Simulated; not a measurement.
# MnSb: other elements on the same sites, part 2 of 3

What happens to the structure of MnSb under Sb → As; Mn → Ti? Each swap replaces an element on all its sites; cell and atoms are relaxed again.

DFT PBEsol, scalar-relativistic, plane waves, PAW. The steps go on from the part before.

**5. Relaxation repeated from the new cell (MnAs)**

input.yaml reads:

```yaml
crystal:
  lattice:
    - [3.5742585274, 0.0, 0.0]
    - [-1.7871292637, 3.0953986845, 0.0]
    - [0.0, 0.0, 5.3360620303]
  atoms:
    - { symbol: Mn, position: [0.0, 0.0, 0.0], spin: 2.66 }
    - { symbol: Mn, position: [0.0, 0.0, 0.5], spin: 2.66 }
    - { symbol: As, position: [0.3333333333, 0.6666666667, 0.25] }
    - { symbol: As, position: [0.6666666667, 0.3333333333, 0.75] }
basis:
  ecutwfc: 420
kpoints:
  mp_grid: { grid: [12, 12, 8] }
hamiltonian:
  xc: pbesol
scf:
  occupations: { method: gaussian, width: 0.1 }
output:
  forces: true
  stress: true
  eigenvalues: true
  populations: true
magnetization:
  spin_polarized: true
relax:
  adjacent_minimum: "off"
  f_tol: 0.01
  max_steps: 60
  cell: { stress_tol: 0.1 }
```

Run with:

```console
$ dft run input.yaml --threads 1 --pin off --max-ram 2560MiB --backend cpu --events-out ev --progress --plain --runs-dir out
```

Standard output:

```text
Warning: RAYON_NUM_THREADS=1 ignored (pool sized by the plan → 1); use --threads N
Engine: dft, x86_64-unknown-linux-gnu
Pseudopotentials: kind: paw
Pseudopotential: Mn, paw, valence charge 15, recommended cutoff 420 eV (normal), Mn.paw
Pseudopotential: As, paw, valence charge 15, recommended cutoff 420 eV (normal), As.paw
Functional definition: PBEsol
  exchange = pbesol_x
  correlation = pbesol_c
Crystal: 4 atoms, lattice volume = 59.037 Å³
Basis set: ecut = 420 eV, 1139 PW (Γ), exchange–correlation on 48×48×72 points (8 copies of the dense FFT grid, shifted against one another)
Bands: 40, of which v1, the nominal top of the filled ones, is band 30 counted from 1 (29 counted from 0)
Symmetry: 24 space group operations
Space group: P63/mmc (ITA 194), of the structure as read, at distance tolerance 3.9e-5 Å
Magnetic group: BNS 194.263 (UNI 1493), of the structure as read, at distance tolerance 3.9e-5 Å
k-points: 95 of 1152
Non-local potential: Mn, projectors of the file, l = 0: 3, l = 1: 2, l = 2: 3, l = 3: 1
Non-local potential: As, projectors of the file, l = 0: 2, l = 1: 2, l = 2: 3, l = 3: 1
PAW form: soft (Blöchl's): semilocal exchange-correlation on the pseudo side does not see the compensation charge
PAW frozen core: Mn, regenerated for the run's functional, and the local potential with it (the file was generated under x = pbe(κ = 0.804, μ = 0.2195149727645171), c = pbe(β = 0.06672455060314922))
PAW frozen core: As, regenerated for the run's functional, and the local potential with it (the file was generated under x = pbe(κ = 0.804, μ = 0.2195149727645171), c = pbe(β = 0.06672455060314922))
PAW one-centre angular grid: Mn, 590 points (default); XC on 64 Gauss nodes
PAW one-centre angular grid: As, 590 points (default); XC on 64 Gauss nodes
Initial density: superposition of atomic densities (chi_scale 0.1, normalization cell)
Starting moments: Σ|m| = 5.32 μB on 2 of 4 sites
Initial wavefunctions: pseudopotential atomic-orbital guess
Functional: x = pbesol(κ = 0.804, μ = 0.12345679012345678), c = pbesol(β = 0.046)
iter 1 solved again at ethr=2.37e-3 eV; its pass at ethr=3.10e-3 eV (dr2=1.42e0 eV) is discarded
SCF iter   1: F=—  HF=-17363.347743 eV  |F-HF|=—  |Δ(HF+E_count)|=         —  Δρ=3.52e-2 (↑2.96e-2 ↓3.52e-2)  dr2=1.43e0  dr2_m=1.24e-1  M=5.084 μB ∫|m|=5.413 μB  β_m=0.30  ethr=2.37e-3  ⟨swp⟩=1.0  Hψ=34274  notcnv=0
Mixer restart at iter 1: flushing history
preconditioner: auto → Kerker (q_TF=auto, 2.736 Å⁻¹)  [metal: Δε(μ)=0.003 eV  Ē_g=8.518 eV  σ=0.100 eV  W_gap=0.02  n_scr=22 (ndim 8)  ℏωp=23.7 eV  f_vac=0.000  D(μ)=2.82/eV (n_scr^D=22)]
spin=Collinear: Kerker preconditioning applied to the charge; magnetization (m = ρ↑ − ρ↓) channel mixes plain (no charge-response kernel on spin).
SCF iter   2: F=—  HF=-17362.846558 eV  |F-HF|=—  |Δ(HF+E_count)|=   5.01e-1  Δρ=1.87e-2 (↑1.87e-2 ↓1.85e-2)  dr2=3.24e-1  dr2_m=1.04e-1  M=5.114 μB ∫|m|=5.518 μB  β_m=0.37  ethr=2.37e-3  ⟨swp⟩=2.4  Hψ=10542  notcnv=0  defer=1
SCF iter   3: F=—  HF=-17363.469243 eV  |F-HF|=—  |Δ(HF+E_count)|=   6.23e-1  Δρ=1.84e-2 (↑1.84e-2 ↓1.15e-2)  dr2=4.07e-1  dr2_m=5.42e-2  M=5.103 μB ∫|m|=5.553 μB  β_m=0.52  ethr=5.41e-4  ⟨swp⟩=2.0  Hψ=10295  notcnv=0  defer=536
SCF iter   4: F=—  HF=-17364.359809 eV  |F-HF|=—  |Δ(HF+E_count)|=   8.91e-1  Δρ=8.37e-3 (↑8.37e-3 ↓6.56e-3)  dr2=2.05e-1  dr2_m=4.51e-3  M=5.030 μB ∫|m|=5.538 μB  β_m=0.84  ethr=5.41e-4  ⟨swp⟩=3.0  Hψ=11949  notcnv=0  defer=557
SCF iter   5: F=—  HF=-17364.441723 eV  |F-HF|=—  |Δ(HF+E_count)|=         —  Δρ=1.08e-2 (↑1.08e-2 ↓2.03e-3)  dr2=4.38e-2  dr2_m=1.80e-2  M=4.829 μB ∫|m|=5.350 μB  β_m=0.84  ethr=3.41e-4  ⟨swp⟩=2.9  Hψ=13054  notcnv=0  defer=586
Mixer restart at iter 5: flushing history
SCF iter   6: F=—  HF=-17364.460002 eV  |F-HF|=—  |Δ(HF+E_count)|=   1.83e-2  Δρ=5.30e-3 (↑5.30e-3 ↓1.46e-3)  dr2=6.60e-3  dr2_m=5.06e-3  M=4.920 μB ∫|m|=5.444 μB  β_m=0.70  ethr=7.30e-5  ⟨swp⟩=2.3  Hψ=14429  notcnv=0  defer=586
SCF iter   7: F=—  HF=-17364.451982 eV  |F-HF|=—  |Δ(HF+E_count)|=   8.02e-3  Δρ=1.76e-3 (↑1.76e-3 ↓1.06e-3)  dr2=4.62e-3  dr2_m=7.42e-5  M=4.885 μB ∫|m|=5.404 μB  β_m=0.81  ethr=1.10e-5  ⟨swp⟩=2.0  Hψ=14652  notcnv=0  defer=588
SCF iter   8: F=—  HF=-17364.452416 eV  |F-HF|=—  |Δ(HF+E_count)|=   4.35e-4  Δρ=1.12e-3 (↑1.12e-3 ↓4.29e-4)  dr2=2.95e-4  dr2_m=2.54e-4  M=4.911 μB ∫|m|=5.432 μB  β_m=0.91  ethr=7.70e-6  ⟨swp⟩=2.1  Hψ=11163  notcnv=0  defer=588
SCF iter   9: F=—  HF=-17364.452365 eV  |F-HF|=—  |Δ(HF+E_count)|=   5.18e-5  Δρ=2.65e-4 (↑2.65e-4 ↓1.09e-4)  dr2=3.06e-5  dr2_m=9.61e-6  M=4.905 μB ∫|m|=5.427 μB  β_m=0.72  ethr=4.92e-7  ⟨swp⟩=2.1  Hψ=12928  notcnv=0  defer=588
SCF iter  10: F=—  HF=-17364.452274 eV  |F-HF|=—  |Δ(HF+E_count)|=   9.01e-5  Δρ=8.92e-5 (↑8.92e-5 ↓7.92e-5)  dr2=1.46e-5  dr2_m=6.54e-8  M=4.905 μB ∫|m|=5.426 μB  β_m=0.86  ethr=5.09e-8  ⟨swp⟩=2.1  Hψ=11887  notcnv=0  defer=588
SCF iter  11: F=—  HF=-17364.452278 eV  |F-HF|=—  |Δ(HF+E_count)|=   3.47e-6  Δρ=3.49e-5 (↑1.87e-5 ↓3.49e-5)  dr2=2.04e-6  dr2_m=5.88e-8  M=4.903 μB ∫|m|=5.424 μB  β_m=0.88  ethr=2.43e-8  ⟨swp⟩=2.1  Hψ=11837  notcnv=0  defer=588
SCF iter  12: F=—  HF=-17364.452278 eV  |F-HF|=—  |Δ(HF+E_count)|=   8.11e-9  Δρ=1.20e-5 (↑1.20e-5 ↓5.55e-6)  dr2=1.59e-7  dr2_m=1.33e-8  M=4.902 μB ∫|m|=5.424 μB  β_m=0.94  ethr=3.40e-9  ⟨swp⟩=1.9  Hψ=9023  notcnv=0  defer=588
SCF iter  13: F=-17364.452278 eV  HF=-17364.452278 eV  |F-HF|=6.26e-8  |Δ(HF+E_count)|=   5.57e-9  Δρ=7.47e-6 (↑3.87e-6 ↓7.47e-6)  dr2=7.51e-8  dr2_m=2.39e-9  M=4.902 μB ∫|m|=5.424 μB  ethr=1.67e-10  ⟨swp⟩=7.9  Hψ=32094  notcnv=0
SCF 1 converged in 13 iterations: F = -17364.452278 eV  dr2 = 7.51e-8
relax step   1: F+E_penalty+E_count = -17364.45227786 eV  Δ(F+E_penalty+E_count) = +0.000e0 eV  max|allowed force component| = 2.486e-17 eV/Å  Δτ_max = 0.0000 Å  P = +0.002 GPa  Ω = 59.037 Å³  (13 SCF iters, dr2 threshold 1.00e-7 eV, accepted)
Initial density: handed on by an earlier stage of this run
Starting moments: Σ|m| = 5.32 μB on 2 of 4 sites; this step starts from the density that it was given
Initial wavefunctions: pseudopotential atomic-orbital guess (no wavefunctions were taken with the density)
iter 1 solved again at ethr=2.85e-8 eV; its pass at ethr=3.10e-3 eV (dr2=1.71e-5 eV) is discarded
SCF iter   1: F=—  HF=-17364.452278 eV  |F-HF|=—  |Δ(HF+E_count)|=         —  Δρ=2.43e-6 (↑1.52e-6 ↓2.43e-6)  dr2=1.72e-9  dr2_m=1.70e-9  M=4.902 μB ∫|m|=5.424 μB  β_m=0.65  ethr=2.85e-8  ⟨swp⟩=3.0  Hψ=47445  notcnv=0
eigensolver tolerance schedule: the retry pair's looser diagonalisation over-reported the residual by 9945.31 of it (diagonalisation noise at 0.10 of the residual, at the tolerance the schedule requests for it); recorded, not acted on — ethr = c·dr2/N_el stays at c = 1.0e-1
preconditioner: auto → none  [metal: Δε(μ)=0.005 eV  Ē_g=8.460 eV  σ=0.100 eV  W_gap=0.03  n_scr=2 (ndim 8)  ℏωp=23.7 eV  f_vac=0.000  D(μ)=3.18/eV (n_scr^D=34)]
SCF iter   2: F=—  HF=-17364.452278 eV  |F-HF|=—  |Δ(HF+E_count)|=   3.59e-8  Δρ=1.74e-6 (↑6.86e-7 ↓1.74e-6)  dr2=9.80e-10  dr2_m=6.81e-10  M=4.902 μB ∫|m|=5.424 μB  β_m=0.65  ethr=2.87e-12  ⟨swp⟩=2.8  Hψ=15874  notcnv=0
SCF iter   3: F=—  HF=-17364.452278 eV  |F-HF|=—  |Δ(HF+E_count)|=   6.47e-9  Δρ=3.15e-6 (↑3.15e-6 ↓1.23e-6)  dr2=1.57e-9  dr2_m=2.49e-9  M=4.902 μB ∫|m|=5.424 μB  β_m=0.57  ethr=1.63e-12  ⟨swp⟩=2.4  Hψ=13499  notcnv=0  recentre
SCF iter   4: F=—  HF=-17364.452278 eV  |F-HF|=—  |Δ(HF+E_count)|=  3.89e-10  Δρ=1.29e-6 (↑1.29e-6 ↓8.20e-7)  dr2=1.59e-10  dr2_m=5.52e-10  M=4.902 μB ∫|m|=5.424 μB  β_m=0.79  ethr=1.63e-12  ⟨swp⟩=2.3  Hψ=10396  notcnv=0
SCF iter   5: F=—  HF=-17364.452278 eV  |F-HF|=—  |Δ(HF+E_count)|=  1.27e-10  Δρ=5.15e-7 (↑5.15e-7 ↓1.34e-7)  dr2=1.28e-10  dr2_m=3.74e-11  M=4.902 μB ∫|m|=5.424 μB  β_m=0.78  ethr=1.00e-12  ⟨swp⟩=2.0  Hψ=9791  notcnv=0
SCF iter   6: F=—  HF=-17364.452278 eV  |F-HF|=—  |Δ(HF+E_count)|=  5.82e-11  Δρ=1.29e-7 (↑1.29e-7 ↓4.64e-8)  dr2=1.23e-11  dr2_m=1.70e-12  M=4.902 μB ∫|m|=5.424 μB  β_m=0.77  ethr=1.00e-12  ⟨swp⟩=1.9  Hψ=8217  notcnv=0
SCF iter   7: F=-17364.452278 eV  HF=-17364.452278 eV  |F-HF|=4.00e-11  |Δ(HF+E_count)|=  2.55e-11  Δρ=1.34e-7 (↑9.74e-8 ↓1.34e-7)  dr2=3.50e-11  dr2_m=2.31e-13  M=4.902 μB ∫|m|=5.424 μB  ethr=1.00e-12  ⟨swp⟩=2.4  Hψ=21408  notcnv=0
SCF 2 converged in 7 iterations: F = -17364.452278 eV  dr2 = 3.50e-11
relax step   2: F+E_penalty+E_count = -17364.45227791 eV  Δ(F+E_penalty+E_count) = -5.402e-8 eV  max|allowed force component| = 2.486e-17 eV/Å  Δτ_max = 0.0000 Å  P = +0.003 GPa  Ω = 59.037 Å³  stress off target by 1.65e-2 GPa  SCF on the basis re-selected at this cell (its energy is not comparable with the rows above)  (7 SCF iters)
basis re-selected at this cell: Δ(F+E_penalty+E_count) = -5.402e-8 eV, ΔP = +0.001 GPa vs the last step (what re-selecting the basis moved, of the pressure what is left beyond the Pulay correction that the steps carried, after the strain that the cell walked since its last selection, with what the two solves' SCF thresholds leave and, on support functions, any second-order correction that the steps lacked; it is no measure of the basis error at this ecutwfc). This SCF's stress stands 1.65e-2 GPa from its target on what of the cell is left free (relax.cell.stress_tol is 1.00e-1 GPa) and its largest allowed force component is 2.49e-17 eV/Å (relax.f_tol is 1.00e-2 eV/Å): within both
SCF converged after 7 iterations
Magnetization: 4.9023 μB (32.4511 up, 27.5489 down)
Absolute magnetization: 5.4185 μB (∫|ρ↑−ρ↓|, with the PAW one-centre terms)
Spin contamination: 0.1326 ħ² per cell (⟨S²⟩ above its minimum at these occupations)
Per-site moments (μB) at R_I (Å): [(2.4209541546981708, 1.013612364300733), (2.4209541546981703, 1.013612364300733), (-0.07912128768608014, 1.013612364300733), (-0.07912128768607948, 1.013612364300733)]
Free energy (F): -17364.452278 eV
Harris-Foulkes:  -17364.452278 eV  (|F-HF|=4.00e-11)
Internal energy: -17364.436365 eV  (E = F + TS)
E sigma→0 (E₀):  -17364.444321 eV
Entropy (-TS):   -0.015913 eV (-3.978 meV/atom)
Fermi energy:    15.557250 eV
--- Per-component energies (eV) ---
  E_band       = -782.666134
  E_kinetic    = 825.174857
  E_local      = -6617.166807  (includes V_loc(G=0)·N_el)
  E_nonlocal   = -844.796507
  E_hartree    = 3224.614001
  E_xc         = -386.270573
  E_vxc        = -453.016911  (∫ρ·V_xc dr)
  E_paw        = -6132.145236  (= ΣΔE_a)
  E_vpaw       = -142.088405  (= ΣTr[D̂ρ^β])
  E_aug_tail   = -0.000000  (compensation charges beyond the density's cutoff)
  E_ewald      = -7436.118258
  E_core_change = 2.272158  (= ΣΔE_core)
  E_smearing   = -0.015913  (= −TS)
  E_closure    = -0.000000  (closes the sum)
  Σ components = -17364.452278   (vs F -17364.452278, Δ=0.00e0)
--- Forces (eV/Å), atoms counted from 1 ---
  atom   1  Mn     0.00000000     0.00000000     0.00000000
  atom   2  Mn    -0.00000000    -0.00000000     0.00000000
  atom   3  As    -0.00000000     0.00000000    -0.00000000
  atom   4  As     0.00000000    -0.00000000     0.00000000
  max |Σ_I F_I| component: 2.31e-18 eV/Å
--- Stress (GPa, compression-positive) ---
        0.012193      -0.000000       0.000000
        0.000000       0.012193       0.000000
        0.000000       0.000000      -0.016450
  P = ⅓ Tr σ = 0.0026 GPa (0.026 kbar)
--- Band table (eV; the first three rows and the last of 190) ---
  k-point 0 ↑: bands = ["-64.7717", "-64.7504", "-33.7370", "-33.7370", "-33.7159", "-33.7159", "-33.6251", "-33.4229", "-20.3195", "-20.3195", "-20.3072", "-20.3072", "-20.3041", "-20.3028", "-20.2945", "-20.2945", "-20.2915", "-20.2915", "1.4402", "4.7087", "8.4562", "11.0505", "11.0505", "12.0423", "12.7184", "12.7184", "13.0958", "13.0958", "14.2640", "14.2640", "16.0203", "16.2717", "16.2717", "17.6422", "19.2552", "19.2552", "19.5207", "22.4460", "22.7155", "22.7155"]
  k-point 1 ↑: bands = ["-64.7709", "-64.7512", "-33.7362", "-33.7362", "-33.7167", "-33.7167", "-33.6175", "-33.4307", "-20.3191", "-20.3191", "-20.3077", "-20.3077", "-20.3041", "-20.3028", "-20.2944", "-20.2944", "-20.2917", "-20.2917", "1.5152", "4.4418", "8.8134", "11.1068", "11.1068", "12.0745", "12.7569", "12.7569", "12.9888", "12.9888", "14.1160", "14.1160", "15.8796", "16.5145", "16.5145", "17.2394", "19.2011", "19.2011", "19.6950", "22.7336", "22.7336", "22.7452"]
  k-point 2 ↑: bands = ["-64.7686", "-64.7535", "-33.7339", "-33.7339", "-33.7190", "-33.7190", "-33.5958", "-33.4528", "-20.3178", "-20.3178", "-20.3091", "-20.3091", "-20.3039", "-20.3030", "-20.2940", "-20.2940", "-20.2920", "-20.2920", "1.7382", "3.8505", "9.6592", "11.2733", "11.2733", "12.1290", "12.6950", "12.6950", "12.8691", "12.8691", "13.8271", "13.8271", "15.5454", "16.3561", "17.0615", "17.0615", "19.0301", "19.0301", "20.1643", "22.8105", "22.8105", "23.0838"]
  k-point 94 ↓: bands = ["-62.1019", "-62.1019", "-31.0649", "-31.0649", "-31.0600", "-31.0600", "-31.0585", "-31.0585", "-20.3312", "-20.3312", "-20.3299", "-20.3299", "-20.3192", "-20.3192", "-20.3086", "-20.3086", "-20.3076", "-20.3076", "4.4262", "4.4262", "9.8949", "9.8949", "10.7609", "10.7609", "13.0224", "13.0224", "15.6384", "15.6384", "15.7208", "15.7208", "16.6190", "16.6190", "16.9141", "16.9141", "20.1631", "20.1631", "22.5179", "22.5179", "24.3515", "24.3515"]
--- Relaxed structure (1 steps of the walk, 1 accepted, 1 SCFs on fresh bases) ---
  F+E_penalty+E_count = -17364.45227791 eV   max|allowed force component| = 2.486e-17 eV/Å   (the final SCF, on the basis selected at the relaxed cell)
  cell:  # Å, volume = 59.0369 Å³
    - [3.5742585274452883, 0.0, 0.0]
    - [-1.7871292637226441, 3.095398684460779, 0.0]
    - [0.0, 0.0, 5.3360620303]
  atoms:
    - { symbol: Mn, position: [0.0, 0.0, 0.0] }
    - { symbol: Mn, position: [0.0, 0.0, 0.5] }
    - { symbol: As, position: [0.3333333333333333, 0.6666666666666667, 0.25] }
    - { symbol: As, position: [0.6666666666666667, 0.33333333333333326, 0.75] }
--- Löwdin populations: 4 sites ---
  site symbol       q [e]    m [muB]
     0     Mn     14.4716     2.5948
     1     Mn     14.4716     2.5948
     2     As     15.3619    -0.1428
     3     As     15.3619    -0.1428
  spilling = 0.005550 (of n_electrons = 60.000000)
```

It took 30 s on 1 thread of Intel Xeon 6975P-C (Granite Rapids), shared host; peak memory 0.67 GiB.

Step by step:

```
step  energy from step 1 (eV/cell)  largest force component (eV/Å)  pressure (GPa)  volume (Å³)
   1                        0.0000                          0.0000            0.00        59.04
   2                        0.0000                          0.0000            0.00        59.04
```

Step 1 is the start. Step 2 repeats the geometry before it on a plane-wave basis chosen anew for that cell, so its energy need not be comparable with the rows above.

|  | before | after | change |
| --- | --- | --- | --- |
| a (Å) | 3.574 | 3.574 | 0.0 % |
| b (Å) | 3.574 | 3.574 | 0.0 % |
| c (Å) | 5.336 | 5.336 | 0.0 % |
| volume (Å³/atom) | 14.76 | 14.76 | 0.0 % |
| shortest distance (Å) | 2.457 | 2.457 | 0.0 % |
| space group (0.01 Å) | P6_3/mmc | P6_3/mmc | same |

The run keeps the 24 symmetry operations of the start, so it could not have lowered the symmetry.

Site by site:

```tsv
atom	moment in the atom's sphere (μB)	Löwdin electrons
Mn1	2.42	14.47
Mn2	2.42	14.47
As3	-0.08	15.36
As4	-0.08	15.36
```

The Löwdin counts miss 0.33 of the 60 electrons, which the atomic orbitals do not span, so they are no charges.

**6. The substitution Mn → Ti**

The start of TiSb: fractional positions of relaxed MnSb, cell scaled by 1.051, a guess from tabulated radii.

**7. A first look at the start (TiSb)**

input.yaml reads:

```yaml
crystal:
  lattice:
    - [4.1920376427, 0.0, 0.0]
    - [-2.0960188213, 3.6304110922, 0.0]
    - [0.0, 0.0, 5.7383792271]
  atoms:
    - { symbol: Ti, position: [0.0, 0.0, 0.0] }
    - { symbol: Ti, position: [0.0, 0.0, 0.5] }
    - { symbol: Sb, position: [0.3333333333, 0.6666666667, 0.25] }
    - { symbol: Sb, position: [0.6666666667, 0.3333333333, 0.75] }
basis:
  ecutwfc: 420
kpoints:
  mp_grid: { grid: [6, 6, 4] }
hamiltonian:
  xc: pbesol
scf:
  occupations: { method: gaussian, width: 0.1 }
output:
  forces: true
  stress: true
  eigenvalues: true
```

Run with:

```console
$ dft run input.yaml --threads 1 --pin off --max-ram 2560MiB --backend cpu --events-out ev --progress --plain --runs-dir out
```

Standard output, cut to the lines that bear on the results:

```text
Warning: RAYON_NUM_THREADS=1 ignored (pool sized by the plan → 1); use --threads N
[...]
[... 1 set-up line as earlier in the session ...]
Pseudopotential: Ti, paw, valence charge 12, recommended cutoff 420 eV (normal), Ti.paw
Pseudopotential: Sb, paw, valence charge 15, recommended cutoff 420 eV (normal), Sb.paw
[... 1 set-up line as earlier in the session ...]
[...]
Crystal: 4 atoms, lattice volume = 87.331 Å³
[...]
--- Forces (eV/Å), atoms counted from 1 ---
  atom   1  Ti     0.00000000     0.00000000    -0.00000000
  atom   2  Ti     0.00000000     0.00000000     0.00000000
  atom   3  Sb     0.00000000    -0.00000000     0.00000000
  atom   4  Sb    -0.00000000     0.00000000     0.00000000
[...]
--- Stress (GPa, compression-positive) ---
       -3.788925      -0.000000       0.000000
       -0.000000      -3.788925       0.000000
        0.000000       0.000000       4.312214
  P = ⅓ Tr σ = -1.0885 GPa (-10.885 kbar)
--- Band table (eV; the first three rows and the last of 21) ---
[...]
```

Wall time 1.8 s (1 thread of Intel Xeon 6975P-C (Granite Rapids), shared host); peak memory 0.42 GiB.

Read-out: pressure -1.1 GPa, largest force 0.00 eV/Å, gap on this mesh none (metal). By this gap the next run takes a mesh of 12×12×8.

[end of part 2 of 3]
